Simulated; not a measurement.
Geometry optimisation, DFT PBE, scalar-relativistic, plane waves, PAW.

The input (input.yaml):

```yaml
crystal:
  lattice:
    - [4.6844, -3.4792, 0.0]
    - [4.6844, 3.4792, 0.0]
    - [-0.773233, 0.0, 5.062793]
  atoms:
    - { symbol: Cu, position: [0.2426391, 0.0076684, 0.5045849] }
    - { symbol: O, position: [0.2719149, 0.2278867, 0.2483959] }
    - { symbol: O, position: [0.2202141, 0.2886486, 0.7471125] }
    - { symbol: Mn, position: [0.0037897, 0.7524714, 0.0041643], spin: 1.0 }
    - { symbol: Cu, position: [0.2468461, 0.4993209, 0.5078016] }
    - { symbol: O, position: [0.2707311, 0.7167361, 0.2416855] }
    - { symbol: O, position: [0.2247019, 0.7728107, 0.741509] }
    - { symbol: Cu, position: [0.4980927, 0.2486607, -0.0020717] }
    - { symbol: Cu, position: [0.7489404, -0.0033, 0.4936257] }
    - { symbol: O, position: [0.7750971, 0.2300559, 0.2447615] }
    - { symbol: O, position: [0.7291826, 0.2796849, 0.7503117] }
    - { symbol: Cu, position: [0.5010526, 0.7549475, 0.0054167] }
    - { symbol: Cu, position: [0.7524271, 0.5015514, 0.4939943] }
    - { symbol: O, position: [0.7784773, 0.7229823, 0.2550613] }
    - { symbol: O, position: [0.7190793, 0.7830999, 0.7549664] }
magnetization:
  spin_polarized: true
total_charge: 2
basis:
  ecutwfc: 420.0
kpoints:
  mp_grid: { grid: [2, 2, 2] }
hamiltonian:
  xc: pbe
  pseudopotentials: { kind: paw, paw: { folder: soft_1 } }
scf:
  occupations: { method: fermi_dirac, width: 0.02 }
  lower_state_search: "off"
relax:
  f_tol: 0.03
  max_steps: 60
  adjacent_minimum: "off"
```

Run as:

```bash
$ dft run input.yaml --threads 2 --pin off --max-ram 5120MiB --backend cpu --events-out ev --progress --plain --runs-dir out
```

Task: Where does it end, and by what steps?

Result: The forces met the threshold. No Hubbard correction was used and the magnetic state wasn't searched. Limits of this set-up: coarse k mesh, a small cell, in which the defect meets its images, charged cell in a uniform background, uncorrected. After 5 steps the energy has fallen by 0.746 eV; O10 moved furthest, 0.38 Å.

```tsv
step	energy less start (eV)	largest force component (eV/Å)	accepted
0	0.0000	1.451	yes
1	-0.3893	0.987	yes
2	-0.7114	0.237	yes
3	-0.7438	0.070	yes
4	-0.7458	0.036	yes
5	-0.7462	0.006	yes
```

```xyz
15
Lattice="4.6844 -3.4792 0.0000 4.6844 3.4792 0.0000 -0.7732 0.0000 5.0628" Properties=species:S:1:pos:R:3
Cu 0.960 -0.611 2.540
O 2.384 -0.014 1.304
O 2.074 0.370 3.779
Mn 3.520 2.622 -0.003
Cu 3.365 0.943 2.534
O 4.628 1.738 1.295
O 4.208 2.058 3.819
Cu 3.519 -0.858 -0.003
Cu 2.899 -2.659 2.523
O 4.190 -2.086 1.278
O 3.880 -1.703 3.753
Cu 5.861 0.881 -0.003
Cu 5.305 -1.105 2.517
O 6.741 -0.295 1.238
O 6.321 0.025 3.762
```

Run time: 85 s on 2 threads of Arm Neoverse V2 (shared host), peak memory 0.63 GiB.
